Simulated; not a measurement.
**Ionisation of Mo: one atom, several choices of relativity**

How much does the choice of relativity matter for taking an electron from Mo? Both Mo ([Kr] 4d5 5s1) and Mo⁺ ([Kr] 4d5) are run for each choice.

Method: Kohn-Sham, BLYP, spin-unpolarised, spherical densities. Code: a radial shooting solver on a logarithmic mesh, Libxc functionals.

### Step 1. The system

| Item | Value |
| --- | --- |
| element | molybdenum (Z = 42) |
| charge | 0 |
| electrons | 42 |
| configuration | [Kr] 4d5 5s1 |
| ion | Mo⁺, [Kr] 4d5 |
| choices | non-relativistic; scalar-relativistic; Dirac, 2j+1 shares; Dirac, low j first; scalar-relativistic, finite nucleus; Dirac, 2j+1 shares, finite nucleus; Dirac, c × 2; Dirac, c × 1.25; Dirac, c × 1.5 |

### Step 2. non-relativistic: Mo

The run's settings:

```text
Z 42
configuration [Kr] 4d5 5s1 5p0 6s0
relativity non-relativistic
functional b88,lyp
spin unpolarised
nucleus point
```

### Step 3. non-relativistic: Mo⁺

The run's settings:

```text
Z 42
configuration [Kr] 4d5
relativity non-relativistic
functional b88,lyp
spin unpolarised
nucleus point
```

### Step 4. scalar-relativistic: Mo

The run's settings:

```text
Z 42
configuration [Kr] 4d5 5s1 5p0 6s0
relativity scalar-relativistic
functional b88,lyp
spin unpolarised
nucleus point
c 137.035999084
```

### Step 5. scalar-relativistic: Mo⁺

The run's settings:

```text
Z 42
configuration [Kr] 4d5
relativity scalar-relativistic
functional b88,lyp
spin unpolarised
nucleus point
c 137.035999084
```

### Step 6. Dirac, 2j+1 shares: Mo

The run's settings:

```text
Z 42
configuration [Kr] 4d5 5s1 5p0 6s0
relativity Dirac
functional b88,lyp
spin unpolarised
j_filling average
nucleus point
c 137.035999084
```

### Step 7. Dirac, 2j+1 shares: Mo⁺

Changes since step 6:

```diff
@@ -1,3 +1,3 @@
 Z 42
-configuration [Kr] 4d5 5s1 5p0 6s0
+configuration [Kr] 4d5
 relativity Dirac
```

### Step 8. Dirac, low j first: Mo

The run's settings:

```text
Z 42
configuration [Kr] 4d5 5s1 5p0 6s0
relativity Dirac
functional b88,lyp
spin unpolarised
j_filling energy
nucleus point
c 137.035999084
```

### Step 9. Dirac, low j first: Mo⁺

Changes since step 8:

```diff
@@ -1,3 +1,3 @@
 Z 42
-configuration [Kr] 4d5 5s1 5p0 6s0
+configuration [Kr] 4d5
 relativity Dirac
```

### Step 10. scalar-relativistic, finite nucleus: Mo

The run's settings:

```text
Z 42
configuration [Kr] 4d5 5s1 5p0 6s0
relativity scalar-relativistic
functional b88,lyp
spin unpolarised
nucleus finite rms 4.4091 fm
c 137.035999084
```

### Step 11. scalar-relativistic, finite nucleus: Mo⁺

The run's settings:

```text
Z 42
configuration [Kr] 4d5
relativity scalar-relativistic
functional b88,lyp
spin unpolarised
nucleus finite rms 4.4091 fm
c 137.035999084
```

### Step 12. Dirac, 2j+1 shares, finite nucleus: Mo

The run's settings:

```text
Z 42
configuration [Kr] 4d5 5s1 5p0 6s0
relativity Dirac
functional b88,lyp
spin unpolarised
j_filling average
nucleus finite rms 4.4091 fm
c 137.035999084
```

### Step 13. Dirac, 2j+1 shares, finite nucleus: Mo⁺

Changes since step 12:

```diff
@@ -1,3 +1,3 @@
 Z 42
-configuration [Kr] 4d5 5s1 5p0 6s0
+configuration [Kr] 4d5
 relativity Dirac
```

### Step 14. Dirac, c × 2: Mo

The run's settings:

```text
Z 42
configuration [Kr] 4d5 5s1 5p0 6s0
relativity Dirac
functional b88,lyp
spin unpolarised
j_filling average
nucleus point
c 274.072
```

### Step 15. Dirac, c × 2: Mo⁺

The run's settings:

```text
Z 42
configuration [Kr] 4d5
relativity Dirac
functional b88,lyp
spin unpolarised
j_filling average
nucleus point
c 274.072
```

### Step 16. Dirac, c × 1.25: Mo

The run's settings:

```text
Z 42
configuration [Kr] 4d5 5s1 5p0 6s0
relativity Dirac
functional b88,lyp
spin unpolarised
j_filling average
nucleus point
c 171.295
```

### Step 17. Dirac, c × 1.25: Mo⁺

The run's settings:

```text
Z 42
configuration [Kr] 4d5
relativity Dirac
functional b88,lyp
spin unpolarised
j_filling average
nucleus point
c 171.295
```

### Step 18. Dirac, c × 1.5: Mo

The run's settings:

```text
Z 42
configuration [Kr] 4d5 5s1 5p0 6s0
relativity Dirac
functional b88,lyp
spin unpolarised
j_filling average
nucleus point
c 205.554
```

### Step 19. Dirac, c × 1.5: Mo⁺

The run's settings:

```text
Z 42
configuration [Kr] 4d5
relativity Dirac
functional b88,lyp
spin unpolarised
j_filling average
nucleus point
c 205.554
```

**Question.** What will these runs give? Wanted: for each run, relativity; E(Mo); Δ-SCF; −ε(HOMO); <r> HOMO; error.

The runs gave:

| relativity | E(Mo) (hartree) | Δ-SCF (eV) | −ε(HOMO) (eV) | <r> HOMO (bohr) | error (eV) |
| --- | --- | --- | --- | --- | --- |
| non-relativistic | -3977.47405 | 6.569 | 3.764 | 3.727 | -0.52 |
| scalar-relativistic | -4049.15216 | 6.935 | 3.634 | 2.010 | -0.16 |
| Dirac, 2j+1 shares | -4049.73564 | 6.935 | 3.554 | 2.024 | -0.16 |
| Dirac, low j first | -4049.75057 | 6.914 | 3.490 | 2.032 | -0.18 |
| scalar-relativistic, finite nucleus | -4049.09509 | 6.935 | 3.634 | 2.010 | -0.16 |
| Dirac, 2j+1 shares, finite nucleus | -4049.67846 | 6.935 | 3.554 | 2.024 | -0.16 |
| Dirac, c × 2 | -3994.91603 | 6.655 | 3.789 | 1.987 | -0.44 |
| Dirac, c × 1.25 | -4022.93705 | 6.797 | 3.666 | 2.006 | -0.30 |
| Dirac, c × 1.5 | -4008.75967 | 6.725 | 3.727 | 1.996 | -0.37 |

In words: The NIST Atomic Spectra Database lists 7.092 eV (measured). Nearest is Dirac, 2j+1 shares (-0.16 eV off), farthest non-relativistic (-0.52 eV). Runs with a scaled speed of light are not ranked. The ionisation energies span 0.37 eV, the total energies of Mo 1967 eV (scaled speeds of light included): most of the change in the total cancels in the difference. From the non-relativistic level to Dirac, 2j+1 shares, finite nucleus the 1s level goes from -19328.8 to -19816.2 eV and the ionisation energy moves by +0.37 eV. Levels marked c × scale the speed of light and are no model of nature. Spin polarisation and multiplet splitting of open shells are left out at every level. The highest level changes shell from one choice to another, so −ε(HOMO) and Δ-SCF need not concern the same electron.

**Sources of the measured values.**

From NIST Atomic Spectra Database: ionisation energy of Mo 7.09243 eV.

Timing: 18 timed runs behind this needed 0.12 to 0.21 s of wall time each (median 0.17 s), on one thread (processor not recorded).
